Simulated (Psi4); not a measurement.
# revPBE/def2-TZVP run of CSeO (carbonyl selenide)

What is the vertical singlet–triplet gap of CSeO (carbonyl selenide) at revPBE/def2-TZVP? 

The results are computed with Psi4 1.11.

**What was measured.**

NIST CCCBDB quotes, for the gas: dipole moment 0.75 D.

The runs below are set against these values where they give the same quantity.

### Step 1. The structure to begin with

CSeO has 3 atoms, charge 0, and is taken as a singlet. As SMILES, `O=C=[Se]`. Geometry: relaxed at PBE0-D4/def2-TZVP.

Bond lengths: O1–C2 1.149 Å, C2–Se3 1.707 Å. Angles: O1–C2–Se3 180.0°.

### Step 2. Energy and forces at revPBE/def2-TZVP

Contents of cose.py:

```python
import psi4

psi4.set_memory(2200000000)
psi4.set_num_threads(1)
psi4.core.set_output_file('run.log', False)

geom = psi4.geometry("""
0 1
O     -0.819960     0.994920    -0.346520
C     -0.114120     0.138480    -0.048230
Se     0.934090    -1.133390     0.394750
units angstrom
symmetry c1
""")

options = {'basis': 'def2-TZVP', 'puream': True, 'e_convergence': 1e-09, 'd_convergence': 1e-08, 'scf_type': 'pk', 'dft_radial_points': 99, 'dft_spherical_points': 590}
psi4.set_options(options)

e, wfn = psi4.gradient("REVPBE", return_wfn=True)
psi4.oeprop(wfn, "QUADRUPOLE", "MAYER_INDICES", "DIPOLE")
print('gradient / Eh bohr^-1')
print(e.np.round(6))
print(f'energy = {wfn.energy():.10f} Eh')
```

Launch:

```console
$ python cose.py
```

run.log:

```text
[...]
  Running in c1 symmetry.
[...]
  Nuclear repulsion =  135.757233553286994
[...]
  Multiplicity = 1
[...]
  Nalpha       = 24
  Nbeta        = 24
[...]
    Number of basis functions: 110
[...]
   @RKS iter   1: -2513.91605341965624   -1.70549e+00   2.02185e-02 DIIS/ADIIS
[...]
   @RKS iter  11: -2514.72156435438728   -1.31877e-11   8.10650e-09 DIIS
[...]
    Orbital Energies [Eh]
    ---------------------
    Doubly Occupied:
       1A   -452.149845     2A    -57.437633     3A    -51.578169
       4A    -51.575446     5A    -51.575446     6A    -18.846903
       7A    -10.039709     8A     -7.570262     9A     -5.560786
      10A     -5.551346    11A     -5.551346    12A     -1.997652
      13A     -1.993613    14A     -1.993613    15A     -1.986363
      16A     -1.986362    17A     -1.057584    18A     -0.712069
      19A     -0.495250    20A     -0.427928    21A     -0.427928
      22A     -0.414487    23A     -0.252602    24A     -0.252602
[...]
  @RKS Final Energy: -2514.72156435438728
   => Energetics <=
    Nuclear Repulsion Energy =            135.7572335532869943
    One-Electron Energy =               -3767.1305045121216608
    Two-Electron Energy =                1217.5383177954695384
    DFT Exchange-Correlation Energy =    -100.8866111910218137
    Empirical Dispersion Energy =           0.0000000000000000
    VV10 Nonlocal Energy =                  0.0000000000000000
    Total Energy =                      -2514.7215643543872829
[...]
  -Total Gradient:
     Atom            X                  Y                   Z
    ------   -----------------  -----------------  -----------------
       1       -0.000000246857    -0.000000040404    -0.041773069224
       2        0.000000360381     0.000000058985     0.028823415391
       3       -0.000000113415    -0.000000018563     0.012949924797
[...]
 Multipole Moments:
 ------------------------------------------------------------------------------------
     Multipole            Electronic (a.u.)      Nuclear  (a.u.)        Total (a.u.)
 ------------------------------------------------------------------------------------
 L = 1.  Multiply by 2.5417464519 to convert [e a0] to [Debye]
 Dipole X            :         -0.0000210            0.0000204           -0.0000005
 Dipole Y            :         -0.0000034            0.0000033           -0.0000001
 Dipole Z            :         -7.1910622            6.9137847           -0.2772776
 Magnitude           :                                                    0.2772776
 L = 2.  Multiply by 1.3450342976 to convert [e a0^2] to [Debye ang]
 Quadrupole XX       :        -21.3745224            0.0000000          -21.3745224
 Quadrupole XY       :         -0.0000000            0.0000000           -0.0000000
[...]
```

On the terminal:

```text
gradient / Eh bohr^-1
[[-0.       -0.       -0.041773]
 [ 0.        0.        0.028823]
 [-0.       -0.        0.01295 ]]
energy = -2514.7215643544 Eh
```

Wall time 15 s (1 thread of Intel Xeon 6975P-C (Granite Rapids), shared host); peak memory 0.95 GiB.

### Step 3. The triplet: the energy at U-revPBE/def2-TZVP

Contents of input.json:

```json
{
 "schema_name": "qcschema_input",
 "schema_version": 1,
 "molecule": {
  "schema_name": "qcschema_molecule",
  "schema_version": 2,
  "symbols": ["O", "C", "Se"],
  "geometry": [-1.54949983, 1.88012632, -0.6548279, -0.21565555, 0.26168927, -0.09114149, 1.76517428, -2.14179669, 0.74596939],
  "molecular_charge": 0,
  "molecular_multiplicity": 3,
  "fix_symmetry": "c1",
  "fix_com": true,
  "fix_orientation": true
 },
 "driver": "energy",
 "model": {
  "method": "revpbe",
  "basis": "def2-TZVP"
 },
 "keywords": {
  "reference": "uks",
  "puream": true,
  "e_convergence": 1e-09,
  "d_convergence": 1e-08,
  "scf_type": "pk",
  "dft_radial_points": 99,
  "dft_spherical_points": 590,
  "maxiter": 100,
  "scf_properties": ["QUADRUPOLE", "DIPOLE", "LOWDIN_CHARGES"]
 }
}
```

Launch:

```console
$ psi4 --qcschema input.json -n 1 --memory 2200MB
```

stdout:

```text
[...]
  Running in c1 symmetry.
[...]
  Nuclear repulsion =  135.757233535080303
[...]
  Multiplicity = 3
[...]
  Nalpha       = 25
  Nbeta        = 23
[...]
    Number of basis functions: 110
[...]
   @UKS iter   1: -2513.74133823376496   -1.53077e+00   1.98439e-02 ADIIS/DIIS
[...]
   @UKS iter  16: -2514.55370296782576   -2.27374e-12   4.97534e-09 DIIS
[...]
   @S^2 Observed:                2.004839824E+00
[...]
    Orbital Energies [Eh]
    ---------------------
    Alpha Occupied:
       1A   -452.191128     2A    -57.477005     3A    -51.618367
       4A    -51.616501     5A    -51.613804     6A    -18.813623
       7A     -9.969122     8A     -7.610458     9A     -5.599894
      10A     -5.597059    11A     -5.587353    12A     -2.038495
      13A     -2.037566    14A     -2.030042    15A     -2.027668
      16A     -2.026313    17A     -1.027436    18A     -0.737733
      19A     -0.484332    20A     -0.418443    21A     -0.418208
      22A     -0.403470    23A     -0.299946    24A     -0.270173
      25A     -0.080230
    Alpha Virtual:
[...]
  @UKS Final Energy: -2514.55370296782576
   => Energetics <=
    Nuclear Repulsion Energy =            135.7572335350803030
    One-Electron Energy =               -3766.2354042527022102
    Two-Electron Energy =                1216.8609944911145249
    DFT Exchange-Correlation Energy =    -100.9365267413179623
    Empirical Dispersion Energy =           0.0000000000000000
    VV10 Nonlocal Energy =                  0.0000000000000000
    Total Energy =                      -2514.5537029678257568
[...]
 Multipole Moments:
 ------------------------------------------------------------------------------------
     Multipole            Electronic (a.u.)      Nuclear  (a.u.)        Total (a.u.)
 ------------------------------------------------------------------------------------
 L = 1.  Multiply by 2.5417464519 to convert [e a0] to [Debye]
 Dipole X            :        -45.8635188           46.3259936            0.4624748
 Dipole Y            :         55.6487883          -56.2099413           -0.5611530
 Dipole Z            :        -19.3820426           19.5774871            0.1954445
 Magnitude           :                                                    0.7529769
 L = 2.  Multiply by 1.3450342976 to convert [e a0^2] to [Debye ang]
 Quadrupole XX       :       -146.5743776          125.4252098          -21.1491678
 Quadrupole XY       :        152.2407013         -152.1865624            0.0541389
[...]
```

The result, in JSON:

```text
{
 "driver": "energy",
 "model": {
  "method": "revpbe",
  "basis": "def2-TZVP"
 },
 "success": true,
 "return_result": -2514.5537029678258,
 "properties": {
  "calcinfo_nbasis": 110,
  "calcinfo_nmo": 110,
  "calcinfo_nalpha": 25,
  "calcinfo_nbeta": 23,
  "calcinfo_natom": 3,
  "nuclear_repulsion_energy": 135.7572335350803,
  "return_energy": -2514.5537029678258,
  "scf_one_electron_energy": -3766.235404252702,
  "scf_two_electron_energy": 1216.8609944911145,
  "scf_xc_energy": -100.93652674131796,
  "scf_dipole_moment": [0.4624748112011474, -0.5611530179814039, 0.19544451695801612],
  "scf_total_energy": -2514.5537029678258,
  "scf_iterations": 16
 }
}
```

Wall time 15 s (1 thread of Intel Xeon 6975P-C (Granite Rapids), shared host); peak memory 0.94 GiB.

### Step 4. What came out

At revPBE/def2-TZVP:

```
                                        quantity           value
                           singlet: total energy  -2514.72156 Eh
                          singlet: dipole moment          0.70 D
                            singlet: HOMO energy        -6.87 eV
                            singlet: LUMO energy        -1.85 eV
                          singlet: HOMO–LUMO gap         5.02 eV
               singlet: largest force on an atom      2.148 eV/Å
                           triplet: total energy  -2514.55370 Eh
                          triplet: dipole moment          1.91 D
     triplet: HOMO energy (highest over α and β)        -2.18 eV
                                   triplet: ⟨S²⟩           2.005
vertical energy of the triplet above the singlet        4.568 eV
```

**Reading.** At this shape the triplet lies 4.57 eV (105 kcal/mol) above the singlet. The largest force (singlet) is 2.15 eV/Å: the shape isn't a stationary point for this species at this level. At revPBE/def2-TZVP: The measured dipole moment is 0.75 D (NIST CCCBDB); the computed value is 0.05 D (6 %) too low.
